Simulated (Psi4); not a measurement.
# wB97X-V/cc-pVDZ run of CBr2F2 (dibromodifluoromethane)

What is the vertical singlet–triplet gap of CBr2F2 (dibromodifluoromethane) at wB97X-V/cc-pVDZ? 

Program for the calculation: Psi4 1.11.

3 further runs of the same task are left out: 3 set aside as unsound or not needed.

**Experimental background.**

From NIST CCCBDB, for the gas: dipole moment 0.66 D.

How close the calculation comes is told below.

### Step 1. Starting point

CBr2F2 has 5 atoms, charge 0, and is taken as a singlet. As SMILES, `FC(F)(Br)Br`. The coordinates come from a PBE0-D4/def2-TZVP relaxation.

Bond lengths: F1–C2 1.324 Å, C2–F3 1.324 Å, C2–Br4 1.933 Å, C2–Br5 1.933 Å. Angles: F1–C2–F3 108.1°, F1–C2–Br4 109.2°, F1–C2–Br5 109.2°, F3–C2–Br4 109.2°, F3–C2–Br5 109.2°, Br4–C2–Br5 111.7°.

### Step 2. A single-point energy at wB97X-V/cc-pVDZ

Input file job.json:

```json
{
 "schema_name": "qcschema_input",
 "schema_version": 1,
 "molecule": {
  "schema_name": "qcschema_molecule",
  "schema_version": 2,
  "symbols": ["F", "C", "F", "Br", "Br"],
  "geometry": [-1.83379023, -0.21429494, 1.86383688, 0.00907069, -0.16554001, 0.1717761, 1.72872146, -1.85457722, 0.84395169, -1.34038274, -1.0605143, -3.10311927, 1.53067816, 3.15565366, 0.14550891],
  "molecular_charge": 0,
  "molecular_multiplicity": 1,
  "fix_symmetry": "c1",
  "fix_com": true,
  "fix_orientation": true
 },
 "driver": "energy",
 "model": {
  "method": "wb97x-v",
  "basis": "cc-pVDZ"
 },
 "keywords": {
  "puream": true,
  "e_convergence": 1e-09,
  "d_convergence": 1e-08,
  "scf_type": "pk",
  "dft_radial_points": 99,
  "dft_spherical_points": 590
 }
}
```

Started as:

```bash
$ psi4 --qcschema job.json -n 1 --memory 1600MB
```

stdout:

```text
Psi4 1.11 release

   => Loading Basis Set <=

    Name: CC-PVDZ
    Role: ORBITAL
    Keyword: BASIS

         ---------------------------------------------------------
                                   SCF
                              RKS Reference
                        1 Threads,   1525 MiB Core
         ---------------------------------------------------------

  ==> Geometry <==

    Molecular point group: c1
    Full point group: C1

    Geometry (in Bohr), charge = 0, multiplicity = 1:

       Center              X                  Y                   Z               Mass
    ------------   -----------------  -----------------  -----------------  -----------------
         F           -1.833790230000    -0.214294940000     1.863836880000    18.998403162730
         C            0.009070690000    -0.165540010000     0.171776100000    12.000000000000
         F            1.728721460000    -1.854577220000     0.843951690000    18.998403162730
         BR          -1.340382740000    -1.060514300000    -3.103119270000    78.918337600000
         BR           1.530678160000     3.155653660000     0.145508910000    78.918337600000

  Running in c1 symmetry.

  Rotational constants: A =      0.07651  B =      0.03764  C =      0.02903 [cm^-1]
  Rotational constants: A =   2293.75601  B =   1128.43791  C =    870.20697 [MHz]
  Nuclear repulsion =  629.560197385221045

  Charge       = 0
  Multiplicity = 1
  Electrons    = 94
  Nalpha       = 47
  Nbeta        = 47

  ==> Algorithm <==

  SCF Algorithm Type is PK.
  DIIS enabled.
  MOM disabled.
  Fractional occupation disabled.
  Guess Type is SAD.
  Energy threshold   = 1.00e-09
  Density threshold  = 1.00e-08
  Integral threshold = 1.00e-12

  ==> Primary Basis <==

  Basis Set: CC-PVDZ
    Blend: CC-PVDZ
    Number of shells: 40
    Number of basis functions: 96
    Number of Cartesian functions: 103
    Spherical Harmonics?: true
    Max angular momentum: 2

  ==> DFT Potential <==

   => LibXC <=

    Version 7.1.2

   => Composite Functional: WB97X-V <=

    wB97X-V Hyb-GGA Exchange-Correlation Functional

    Deriv               =              1
    GGA                 =           TRUE
    Meta                =          FALSE

    Exchange Hybrid     =           TRUE
    MP2 Hybrid          =          FALSE

   => Exchange-Correlation Functionals <=

    1.0000   wB97X-V range-separated functional

   => Exact (HF) Exchange <=

    0.8330            HF,LR [omega = 0.3000]
    0.1670               HF

   => LibXC Density Thresholds  <==

    XC_HYB_GGA_XC_WB97X_V:  1.00E-14

   => VV10 Non-Local Parameters <=

    VV10 B              =     6.0000E+00
    VV10 C              =     1.0000E-02

   => Molecular Quadrature <=

    Radial Scheme          =       TREUTLER
    Pruning Scheme         =           NONE
    Nuclear Scheme         =       TREUTLER

    Blocking Scheme        =         OCTREE
    BS radius alpha        =              1
    Pruning alpha          =              1
    Radial Points          =             99
    Spherical Points       =            590
    Total Points           =         268021
    Total Blocks           =           2023
    Max Points             =            256
    Max Functions          =             96
    Weights Tolerance      =       1.00E-15

  ==> Integral Setup <==

  Using in-core PK algorithm.
   Calculation information:
      Number of atoms:                   5
      Number of AO shells:              40
      Number of primitives:            246
      Number of atomic orbitals:       103
      Number of basis functions:        96

      Integral cutoff                 1.00e-12
      Number of threads:                 1

  Performing in-core PK
  Using 32524488 doubles for integral storage.
  We computed 319190 shell quartets total.
  Whereas there are 336610 unique shell quartets.

  Computing range-separated integrals for PK
  We computed 319190 wK shell quartets total.
  Whereas there are 336610 wK unique shell quartets.

  ==> DiskJK: Disk-Based J/K Matrices <==

    J tasked:                  Yes
    K tasked:                  Yes
    wK tasked:                 Yes
    Omega:               3.000E-01
    Memory [MiB]:              648
    Schwarz Cutoff:          1E-12

  Cached 50.0% of DFT collocation blocks in 0.309 [GiB].

  Minimum eigenvalue in the overlap matrix is 1.0541938021E-02.
  Reciprocal condition number of the overlap matrix is 2.9203473144E-03.
    Using symmetric orthogonalization.

  ==> Pre-Iterations <==

  SCF Guess: Superposition of Atomic Densities via on-the-fly atomic UHF (no occupation information).

   -------------------------
    Irrep   Nso     Nmo
   -------------------------
     A         96      96
   -------------------------
    Total      96      96
   -------------------------

  ==> Iterations <==

                        Total Energy        Delta E     RMS |[F,P]|

   @RKS iter SAD: -5382.52949650342453   -5.38253e+03   0.00000e+00
   @RKS iter   1: -5385.15086567311209   -2.62137e+00   9.87172e-03 DIIS/ADIIS
   @RKS iter   2: -5385.20379224424050   -5.29266e-02   8.89336e-03 DIIS/ADIIS
   @RKS iter   3: -5385.48255918756240   -2.78767e-01   1.51980e-03 DIIS/ADIIS
   @RKS iter   4: -5385.49179235666361   -9.23317e-03   2.37451e-04 DIIS/ADIIS
   @RKS iter   5: -5385.49201017932228   -2.17823e-04   1.10896e-04 DIIS/ADIIS
   @RKS iter   6: -5385.49205835985140   -4.81805e-05   1.62967e-05 DIIS
   @RKS iter   7: -5385.49206185764706   -3.49780e-06   4.97217e-06 DIIS
   @RKS iter   8: -5385.49206220153519   -3.43888e-07   8.84715e-07 DIIS
   @RKS iter   9: -5385.49206221302939   -1.14942e-08   2.58346e-07 DIIS
   @RKS iter  10: -5385.49206221404074   -1.01136e-09   5.65456e-08 DIIS
   @RKS iter  11: -5385.49206221411896   -7.82165e-11   1.85775e-08 DIIS
   @RKS iter  12: -5385.49206221412533   -6.36646e-12   4.88148e-09 DIIS
  Energy and wave function converged.

  ==> Post-Iterations <==

   Electrons on quadrature grid:
      Ntotal   =   93.9999999072 ; deviation = -9.279e-08

    Orbital Energies [Eh]
    ---------------------

    Doubly Occupied:

       1A   -482.705741     2A   -482.705737     3A    -62.584908
       4A    -62.584903     5A    -56.391890     6A    -56.391886
       7A    -56.387994     8A    -56.387989     9A    -56.387965
      10A    -56.387961    11A    -24.837270    12A    -24.837256
      13A    -10.559440    14A     -8.840634    15A     -8.840587
      16A     -6.672622    17A     -6.672617    18A     -6.657818
      19A     -6.657812    20A     -6.657745    21A     -6.657739
      22A     -2.789941    23A     -2.789931    24A     -2.785852
      25A     -2.785843    26A     -2.785801    27A     -2.785793
      28A     -2.774204    29A     -2.774204    30A     -2.774197
      31A     -2.774196    32A     -1.457373    33A     -1.387601
      34A     -0.989621    35A     -0.934751    36A     -0.809236
      37A     -0.719660    38A     -0.680665    39A     -0.678624
      40A     -0.586873    41A     -0.559079    42A     -0.553403
      43A     -0.467935    44A     -0.442108    45A     -0.429700
      46A     -0.411427    47A     -0.397982

    Virtual:

      48A      0.029248    49A      0.098540    50A      0.200916
      51A      0.244420    52A      0.474188    53A      0.500788
      54A      0.512124    55A      0.540083    56A      0.544255
      57A      0.557485    58A      0.569262    59A      0.591520
      60A      0.593966    61A      0.602278    62A      0.630662
      63A      0.631104    64A      0.635359    65A      0.642180
      66A      0.684051    67A      0.732067    68A      0.742100
      69A      0.891118    70A      0.914445    71A      0.920448
      72A      1.044636    73A      1.094101    74A      1.204058
      75A      1.311075    76A      1.320850    77A      1.349505
      78A      1.364444    79A      1.397525    80A      1.444773
      81A      1.497267    82A      1.753392    83A      1.786733
      84A      1.865732    85A      2.394676    86A      2.633749
      87A      3.604798    88A      3.613137    89A      3.614609
      90A      3.635507    91A      3.645578    92A      3.837788
      93A      3.870365    94A      4.027681    95A      4.133458
      96A      4.140116

    Final Occupation by Irrep:
              A
    DOCC [    47 ]
    NA   [    47 ]
    NB   [    47 ]

  @RKS Final Energy: -5385.49206221412533

   => Energetics <=

    Nuclear Repulsion Energy =            629.5601973852210449
    One-Electron Energy =               -8747.7863018362386356
    Two-Electron Energy =                2894.2458356176625784
    DFT Exchange-Correlation Energy =    -161.8992386622977335
    Empirical Dispersion Energy =           0.0000000000000000
    VV10 Nonlocal Energy =                  0.3874452815284132
    Total Energy =                      -5385.4920622141244166

Computation Completed

Properties will be evaluated at   0.000000,   0.000000,   0.000000 [a0]

Properties computed using the SCF density matrix

 Multipole Moments:

 ------------------------------------------------------------------------------------
     Multipole            Electronic (a.u.)      Nuclear  (a.u.)        Total (a.u.)
 ------------------------------------------------------------------------------------

 L = 1.  Multiply by 2.5417464519 to convert [e a0] to [Debye]
 Dipole X            :         -5.7633537            5.7691449            0.0057912
 Dipole Y            :        -53.6349023           53.7167881            0.0818858
 Dipole Z            :         78.0043414          -78.1156089           -0.1112674
 Magnitude           :                                                    0.1382724

 ------------------------------------------------------------------------------------

	total time  =        121 seconds =       2.02 minutes

    Psi4 run time: 0:02:00.65
```

The result, in JSON:

```text
{
 "driver": "energy",
 "model": {
  "method": "wb97x-v",
  "basis": "cc-pVDZ"
 },
 "success": true,
 "return_result": -5385.492062214125,
 "properties": {
  "calcinfo_nbasis": 96,
  "calcinfo_nmo": 96,
  "calcinfo_nalpha": 47,
  "calcinfo_nbeta": 47,
  "calcinfo_natom": 5,
  "nuclear_repulsion_energy": 629.560197385221,
  "return_energy": -5385.492062214125,
  "scf_one_electron_energy": -8747.786301836239,
  "scf_two_electron_energy": 2894.2458356176626,
  "scf_vv10_energy": 0.3874452815284132,
  "scf_xc_energy": -161.89923866229773,
  "scf_dipole_moment": [0.005791169040085364, 0.08188579336930957, -0.11126743903220415],
  "scf_total_energy": -5385.492062214125,
  "scf_iterations": 12
 }
}
```

It took 2 min on 1 thread of Intel Xeon Platinum 8488C (Sapphire Rapids), shared host; peak memory 0.97 GiB.

[end of part 1 of 2]
